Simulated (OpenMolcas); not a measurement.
# I⁶⁺: CASSCF and CASPT2 terms and fine-structure levels, part 2 of 2

Wanted: the level scheme of I⁶⁺ from active-space wave functions, then second-order correlation under several settings.

OpenMolcas 26.06; ANO-R2, X2C, active space 1 electron in 8 orbitals (5s 5p 6s 6p), orbitals: ground spin, each parity. Earlier steps stand in the parts before.

**7. CASPT2: IPEA 0.2 (closed shells correlated: 4d)**

File a.inp:

```
>>> COPY JOB001 $Project.JobIph
&CASPT2
Multistate=1 1
Frozen=9 9
IPEA=0.2
MaxIter=60
WThr=0.0 0.3 0.05
PrWF=0.5
NoMix
>>> COPY JOB002 $Project.JobIph
&CASPT2
Multistate=3 1 2 3
NoMult
Frozen=9 9
IPEA=0.2
MaxIter=60
WThr=0.0 0.3 0.05
PrWF=0.5
NoMix
```

Output:

```text
Orbital specifications:
      -----------------------

      Symmetry species                           1   2
                                                ag  au
      Frozen orbitals                            9   9
      Inactive orbitals                          5   0
      Active orbitals                            2   6
      Secondary orbitals                        20  17
      Deleted orbitals                           0   0
      Number of basis functions                 36  32
Type of calculation                        SS-CASPT2
      Fock operator                              state-specific
      IPEA shift                                 0.20
      Real shift                                 0.00
      Imaginary shift                            0.00
      The input orbitals will be transformed to quasi-canonical
Reference energy:       -7104.7163045245
      E2 (Non-variational):      -0.3885498633
      E2 (Variational):          -0.3885498591
      Total energy:           -7105.1048543836
      Residual norm:              0.0000004579
      Reference weight:           0.95587
      Contributions to the CASPT2 correlation energy
      Active & Virtual Only:         -0.0000000000
      One Inactive Excited:          -0.0568788447
      Two Inactive Excited:          -0.3316710185
::    CASPT2 Root  1     Total energy:  -7105.10485438
Orbital specifications:
      -----------------------

      Symmetry species                           1   2
                                                ag  au
      Frozen orbitals                            9   9
      Inactive orbitals                          5   0
      Active orbitals                            2   6
      Secondary orbitals                        20  17
      Deleted orbitals                           0   0
      Number of basis functions                 36  32
Type of calculation                        SS-CASPT2
      Fock operator                              state-specific
      IPEA shift                                 0.20
      Real shift                                 0.00
      Imaginary shift                            0.00
      The input orbitals will be transformed to quasi-canonical
Reference energy:       -7104.2037453585
      E2 (Non-variational):      -0.3778029396
      E2 (Variational):          -0.3778029368
      Total energy:           -7104.5815482953
      Residual norm:              0.0000004701
      Reference weight:           0.95693
      Contributions to the CASPT2 correlation energy
      Active & Virtual Only:         -0.0000000000
      One Inactive Excited:          -0.0461594604
      Two Inactive Excited:          -0.3316434792
Reference energy:       -7104.2037453585
      E2 (Non-variational):      -0.3778029436
      E2 (Variational):          -0.3778029408
      Total energy:           -7104.5815482993
      Residual norm:              0.0000004701
      Reference weight:           0.95693
      Contributions to the CASPT2 correlation energy
      Active & Virtual Only:         -0.0000000000
      One Inactive Excited:          -0.0461594644
      Two Inactive Excited:          -0.3316434792
::    CASPT2 Root  1     Total energy:  -7104.58154830
::    CASPT2 Root  2     Total energy:  -7104.58154830
::    CASPT2 Root  3     Total energy:  -7104.58154829
```

This run took 1.3 s in all on 1 thread of Arm Neoverse V1, shared host.

SS-CASPT2: lowest energy less the reference's lowest, -0.3885 hartree; reference weights 0.956 to 0.957.

The roots that group into whole terms:

```
configuration  term  E (cm-1)  spread (cm-1)
           5s    2S       0.0              0
           5p   2P*    114850              0
```

Fine-structure levels, from the RASSI matrix with the averaged CASPT2 term energies on its diagonal:

```json
{"Configuration": "5s", "Term": "2S", "J": "1/2", "E (cm-1)": "0.0", "g": "2.002", "Leading %": "100"}
{"Configuration": "5p", "Term": "2P*", "J": "1/2", "E (cm-1)": "106020", "g": "0.666", "Leading %": "100"}
{"Configuration": "5p", "Term": "2P*", "J": "3/2", "E (cm-1)": "119270", "g": "1.334", "Leading %": "100"}
```

**8. CASPT2: IPEA 0.1, sigma1 regulariser 0.3 (closed shells correlated: 4d)**

a.inp, as its differences from that of step 7:

```diff
@@ -4,3 +4,4 @@
 Frozen=9 9
-IPEA=0.2
+IPEA=0.1
+Sig1=0.3
 MaxIter=60
@@ -12,5 +13,5 @@
 Multistate=3 1 2 3
-NoMult
 Frozen=9 9
-IPEA=0.2
+IPEA=0.1
+Sig1=0.3
 MaxIter=60
```

Launch:

```sh
OMP_NUM_THREADS=1 MOLCAS_MEM=2252 MOLCAS_PROJECT=a pymolcas a.inp > a.log
```

Output:

```text
Orbital specifications:
      -----------------------

      Symmetry species                           1   2
                                                ag  au
      Frozen orbitals                            9   9
      Inactive orbitals                          5   0
      Active orbitals                            2   6
      Secondary orbitals                        20  17
      Deleted orbitals                           0   0
      Number of basis functions                 36  32
Type of calculation                        SS-CASPT2
      Fock operator                              state-specific
      IPEA shift                                 0.10
      Real shift                                 0.00
      Imaginary shift                            0.00
      Sigma^1 regularizer                        0.30
      The input orbitals will be transformed to quasi-canonical
Reference energy:       -7104.7163045245
      E2 (Non-variational):      -0.3889949736
      Shift correction:          -0.0000000189
      E2 (Variational):          -0.3889949924
      Total energy:           -7105.1052995169
      Residual norm:              0.0000004760
      Reference weight:           0.95571
      Contributions to the CASPT2 correlation energy
      Active & Virtual Only:         -0.0000000000
      One Inactive Excited:          -0.0573193747
      Two Inactive Excited:          -0.3316755988
::    CASPT2 Root  1     Total energy:  -7105.10529952
Orbital specifications:
      -----------------------

      Symmetry species                           1   2
                                                ag  au
      Frozen orbitals                            9   9
      Inactive orbitals                          5   0
      Active orbitals                            2   6
      Secondary orbitals                        20  17
      Deleted orbitals                           0   0
      Number of basis functions                 36  32
Type of calculation                        MS-CASPT2
      Fock operator                              state-specific
      IPEA shift                                 0.10
      Real shift                                 0.00
      Imaginary shift                            0.00
      Sigma^1 regularizer                        0.30
      The input orbitals will be transformed to quasi-canonical
Reference energy:       -7104.2037453585
      E2 (Non-variational):      -0.3782146541
      Shift correction:          -0.0000003469
      E2 (Variational):          -0.3782150010
      Total energy:           -7104.5819603595
      Residual norm:              0.0000004925
      Reference weight:           0.95676
      Contributions to the CASPT2 correlation energy
      Active & Virtual Only:         -0.0000000000
      One Inactive Excited:          -0.0465667618
      Two Inactive Excited:          -0.3316478923
Reference energy:       -7104.2037453585
      E2 (Non-variational):      -0.3782146562
      Shift correction:          -0.0000003469
      E2 (Variational):          -0.3782150030
      Total energy:           -7104.5819603615
      Residual norm:              0.0000004925
      Reference weight:           0.95676
      Contributions to the CASPT2 correlation energy
      Active & Virtual Only:         -0.0000000000
      One Inactive Excited:          -0.0465667638
      Two Inactive Excited:          -0.3316478923
::    CASPT2 Root  1     Total energy:  -7104.58196036
::    CASPT2 Root  2     Total energy:  -7104.58196036
::    CASPT2 Root  3     Total energy:  -7104.58196036
::    MS-CASPT2 Root  1     Total energy:  -7104.58196036
::    MS-CASPT2 Root  2     Total energy:  -7104.58196036
::    MS-CASPT2 Root  3     Total energy:  -7104.58196036
```

This run took 1.3 s in all on 1 thread of Arm Neoverse V1, shared host.

SS-CASPT2: lowest energy less the reference's lowest, -0.3890 hartree; reference weights 0.956 to 0.957. These are the single-state energies of the run (the lines without MS-).

Fine-structure levels, from the RASSI matrix with the averaged CASPT2 term energies on its diagonal:

| Configuration | Term | J | E (cm-1) | g | Leading % |
| --- | --- | --- | --- | --- | --- |
| 5s | 2S | 1/2 | 0.0 | 2.002 | 100 |
| 5p | 2P* | 1/2 | 106030 | 0.666 | 100 |
| 5p | 2P* | 3/2 | 119280 | 1.334 | 100 |

**9. CASPT2: IPEA 0.15, imaginary shift 0.25 (closed shells correlated: 4d), extended multistate**

File a.inp:

```
>>> COPY JOB001 $Project.JobIph
&CASPT2
Multistate=1 1
Frozen=9 9
IPEA=0.15
Imaginary=0.25
MaxIter=60
WThr=0.0 0.3 0.05
PrWF=0.5
NoMix
>>> COPY JOB002 $Project.JobIph
&CASPT2
XMultistate=3 1 2 3
Frozen=9 9
IPEA=0.15
Imaginary=0.25
MaxIter=60
WThr=0.0 0.3 0.05
PrWF=0.5
NoMix
```

Output (excerpt; [...] marks lines left out):

```text
[...]
      Active orbitals                            2   6
[...]
      E2 (Variational):          -0.3887706249
      Total energy:           -7105.1050751494
[...]
::    CASPT2 Root  1     Total energy:  -7105.10507515
[...]
      Reference weight:           0.95631
[...]
::    XMS-CASPT2 Root  1     Total energy:  -7104.58332792
::    XMS-CASPT2 Root  2     Total energy:  -7104.58332705
::    XMS-CASPT2 Root  3     Total energy:  -7104.58332659
```

This run: 1.2 s of run time, 1 thread of Arm Neoverse V1, shared host.

XMS-CASPT2: lowest energy less the reference's lowest, -0.3888 hartree; reference weights 0.956.

Levels with spin-orbit coupling, from the RASSI matrix with the averaged CASPT2 term energies on its diagonal:

```csv
Configuration,Term,J,E (cm-1),g,Leading %
5s,2S,1/2,0.0,2.002,100
5p,2P*,1/2,105680,0.666,100
5p,2P*,3/2,118930,1.334,100
```

**10. Levels by method**

A. CASSCF
B. SS-CASPT2, IPEA 0.2 (closed shells correlated: 4d)
C. SS-CASPT2, IPEA 0.1, sigma1 regulariser 0.3 (closed shells correlated: 4d)
D. XMS-CASPT2, IPEA 0.15, imaginary shift 0.25 (closed shells correlated: 4d)

Energies in cm-1 above each method's lowest level; measured values from Moore, Atomic Energy Levels, vol. III, NSRDS-NBS 35 (1971 reprint of NBS Circular 467, 1958).

```
     level       A       B       C       D  measured
 5s 2S 1/2     0.0     0.0     0.0     0.0       0.0
5p 2P* 1/2  103662  106020  106030  105680    104960
5p 2P* 3/2  116910  119270  119280  118930    119960
```

Mean absolute deviation from the 2 measured excited levels that all methods hold: A 2200 cm⁻¹, B 880 cm⁻¹, C 880 cm⁻¹, D 880 cm⁻¹.

**11. Results**

The summary covers parts 1 to 2.

```
                                                  quantity                                               value
                                                    method  SS-CASPT2, IPEA 0.2 (closed shells correlated: 4d)
                                              lowest level            5s 2S 1/2, 100 % of that term, g = 2.002
                               ground level listed by NIST                                               2S1/2
                                       first excited level                           5p 2P* 1/2 at 106020 cm-1
strongest of the lines computed, by gA, at CASSCF energies  5p 2P* 3/2 → 5s 2S 1/2, 85.54 nm, A = 3.51e+09 s⁻¹
```

What each method costs and misses:

```
                                             method  time of its own steps  time with the reference  mean absolute difference from the measured levels (cm-1)
                                          A. CASSCF                  9.2 s                    9.2 s                                                      2200
                        B. SS-CASPT2, IPEA 0.2, +4d                  1.3 s                     11 s                                                       880
C. SS-CASPT2, IPEA 0.1, sigma1 regulariser 0.3, +4d                  1.3 s                     10 s                                                       880
D. XMS-CASPT2, IPEA 0.15, imaginary shift 0.25, +4d                  1.2 s                     10 s                                                       880
```

Times are of one thread on a shared host.

Method D lies closest to the measured levels (880 cm⁻¹ on average, level with B, level with C) and A farthest (2200). Only the configurations of the active space and the roots asked for are present. Not all states of the active space went into the spin-orbit step. The levels of the extra active shells were not computed. Levels of other configurations are missing from the list.
